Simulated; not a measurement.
# TlBi2 (P6/mmm): band structure from a Python script

A script is to give a band structure; the system is TlBi2 (P6/mmm).

All numbers are computed with an electronic-structure code, driven from Python. Level of theory: DFT r2SCAN, plane waves, PAW.

**1. Starting point**

The structure is hexagonal, space group P6/mmm (No. 191). The conventional cell has a = 5.709 Å, b = 5.709 Å, c = 3.394 Å, α = 90.00°, β = 90.00°, γ = 120.00°. Tl (site symmetry 6/mmm) has 2 Tl at 3.39 Å and 12 Bi at 3.71 Å as nearest neighbours. Bi (site symmetry -6m2) has 5 Bi at 3.30 to 3.39 Å and 6 Tl at 3.71 Å as nearest neighbours.

POSCAR, read by the script:

```text
TlBi2
1.0
   5.70866450    0.00000000    0.00000000
  -2.85433225    4.94384848    0.00000000
   0.00000000    0.00000000    3.39375558
Tl Bi
1 2
Direct
   0.00000000    0.00000000    0.00000000
   0.66666667    0.33333333    0.50000000
   0.33333333    0.66666667    0.50000000
```

**2. Script**

File bands_tlbi2.py:

```python
"""Band structure of TlBi2."""

import dft as az
from ase.io import read
import matplotlib.pyplot as plt
import numpy as np

XC = "r2scan"
KMESH = (6, 6, 8)
FILLING = "fermi_dirac"
EXTRA_BANDS = 10


def main() -> None:
    atoms = read("POSCAR", format="vasp")
    crystal = az.Crystal.from_ase(atoms)

    # vertices of the path, as fractions of the reciprocal vectors
    path = [
        ("G", (0.0, 0.0, 0.0)),
        ("M", (0.5, 0.0, 0.0)),
        ("K", (0.33333, 0.33333, 0.0)),
        ("G", (0.0, 0.0, 0.0)),
        ("A", (0.0, 0.0, 0.5)),
        ("L", (0.5, 0.0, 0.5)),
        ("H", (0.33333, 0.33333, 0.5)),
    ]
    calculation = (
        crystal.calculation()
        .functional(XC)
        .accuracy("medium")
        .kpoints(*KMESH)
        .occupations(FILLING)
        .scf(lower_state_search="standard")
        .band_structure([point for _, point in path], intervals=8)
        .scf(extra_bands=EXTRA_BANDS)
        .forces()
        .density_of_states(energy_step=0.05, projected=True)
    )
    session = calculation.session()
    planned = session.plan(threads=1)
    out = planned.execute()
    report = out.report

    print("%-22s %14.5f eV" % ("F = E - TS", report["free_energy_ev"]))
    print("%-22s %14.5f eV" % ("E", report["internal_energy_ev"]))
    print("%-22s %14.5f eV" % ("Harris-Foulkes", report["harris_foulkes_ev"]))
    print("%-22s %14.5f eV" % ("Fermi level", report["fermi_energy_ev"]))

    # forces, one row an atom
    print("forces (eV/A)")
    for site, force in zip(out.lattice.sites, report["forces_ev_ang"]):
        print(f"  {site.symbol:2s} {force[0]:9.4f} {force[1]:9.4f} {force[2]:9.4f}")

    dos = out.density_of_states()
    energy = np.asarray(dos.energies_ev) - dos.fermi_ev
    projected = out.projected_density_of_states()
    fig, ax = plt.subplots(figsize=(5, 3.4))
    for name in sorted({site.species for site in projected.sites}):
        curve = sum(np.sum(part.g_bin_mean_per_ev, axis=0) for site in projected.sites if site.species == name for shell in site.shells for part in shell.curves)
        ax.plot(energy, curve, label=name)
        window = (energy > -4) & (energy <= 0)
        print(f"{name}: {curve[window].sum() * (energy[1] - energy[0]):.3f} projected states in the 4 eV under E_F")
    ax.set(xlim=(-8, 6), xlabel="E - E_F (eV)", ylabel="states/eV")
    ax.legend()
    fig.savefig("pdos.png", dpi=100)

    bands = out.band_structure()
    fermi = bands.fermi_energy_ev
    for spin, channel in enumerate(bands.channels):
        levels = channel.eigenvalues_ev - fermi
        crossing = [b for b in range(levels.shape[1]) if levels[:, b].min() < 0 < levels[:, b].max()]
        print(f"channel {spin}: bands that cross the Fermi level on this path:", [b + 1 for b in crossing] or "none")
        shown = crossing or sorted(np.argsort(np.abs(levels).min(axis=0))[:2])
        for k, row in zip(bands.kpoints_frac, levels[:, shown]):
            print(f"{k[0]:7.3f} {k[1]:7.3f} {k[2]:7.3f}  ", " ".join(f"{e:8.3f}" for e in row))


if __name__ == "__main__":
    main()
```

**3. What the engine is handed**

The engine receives this input:

```yaml
crystal:
  lattice:
    - [5.7086645, 0.0, 0.0]
    - [-2.85433225, 4.94384848, 0.0]
    - [0.0, 0.0, 3.39375558]
  atoms:
    - { symbol: Tl, position: [0.0, 0.0, 0.0] }
    - { symbol: Bi, position: [0.66666667, 0.33333333, 0.5] }
    - { symbol: Bi, position: [0.33333333, 0.66666667, 0.5] }
accuracy: medium
kpoints:
  mp_grid:
    grid: [6, 6, 8]
  band_path:
    path:
      - [0.0, 0.0, 0.0]
      - [0.5, 0.0, 0.0]
      - [0.33333, 0.33333, 0.0]
      - [0.0, 0.0, 0.0]
      - [0.0, 0.0, 0.5]
      - [0.5, 0.0, 0.5]
      - [0.33333, 0.33333, 0.5]
    npoints: 8
hamiltonian:
  xc: r2scan
scf:
  n_extra_bands: 10
  lower_state_search: standard
  occupations:
    method: fermi_dirac
output:
  dos:
    de: 0.05
    projected: true
  forces: true
```

**4. The run**

The run is started by

```
> python bands_tlbi2.py
```

Without the output at hand: what should come out? Wanted: free energy; largest force; bands on the path.

As calculated:

| quantity | value |
| --- | --- |
| free energy | -36280.6563 eV (-12093.5521 eV/atom) |
| largest force | 0.000 eV/Å |
| bands on the path | cross the Fermi level |

**Reading.** Bands cross the Fermi level along the path, so it is a metal at this level. All forces vanish by symmetry. For a metal this k-point mesh is coarse: on a finer one energies can move by several to tens of meV an atom and pressures by half a GPa or more, differences at one mesh by less. Only differences from the Fermi energy are physical; the zero of the scale is a convention. Projections exist only for the shells that the potentials hold, some of them semicore, and samples at single energies can miss narrow peaks. Spin-orbit coupling, which matters for elements this heavy, is left out. The structure comes from a database of computed cells and needn't be a stable or known phase. Gaps and levels are Kohn-Sham values on a finite set of k-points, without spin-orbit coupling. The computed bands are complete only to about 8.5 eV above the Fermi level; beyond that the density of states is undercounted.

**Sources of the measured values.**

Bismuth forms honeycomb layers with thallium between them, and the Bi–Bi distances within and between layers are nearly equal, which the source takes as a sign of three-dimensional character [1]. Rietveld refinement of powder X-ray data gives $a = 5.68 \pm 0.02$ Å and $c = 3.37 \pm 0.01$ Å [1].

The polycrystals were made with excess Tl to offset losses, annealed at 210 °C and quenched [1]. They are metallic, with a resistivity of about 103.7 $\mu\Omega$ cm at 300 K, of which about 40 $\mu\Omega$ cm is residual [1]. Bulk superconductivity sets in at 6.2 K [1].

With superconductivity suppressed at 2 T, the specific heat below 4 K gives a Sommerfeld coefficient of 8.63 mJ/(mol K$^2$) and a Debye temperature of 104 K, against 83 K from resistivity [1]. The electron–phonon coupling, $\lambda = 1.38$, is derived from the transition temperature and specific-heat jump, with $\mu^* = 0.121$ adopted from earlier work [1]. Taken at face value, it puts the measured Sommerfeld coefficient at about 2.4 times the bare band value.

Sources

[1] "Superconductivity in TlBi$_2$ with a large Kadowaki-Woods ratio" (2022, arXiv:2204.04863)

Run times: of two timed runs behind this (inputs of 3 atoms), the shorter took 16 s of wall time and the longer 17 s, on one thread of Intel Xeon Platinum 8375C (Ice Lake). The hosts were shared, and the program was a development build.
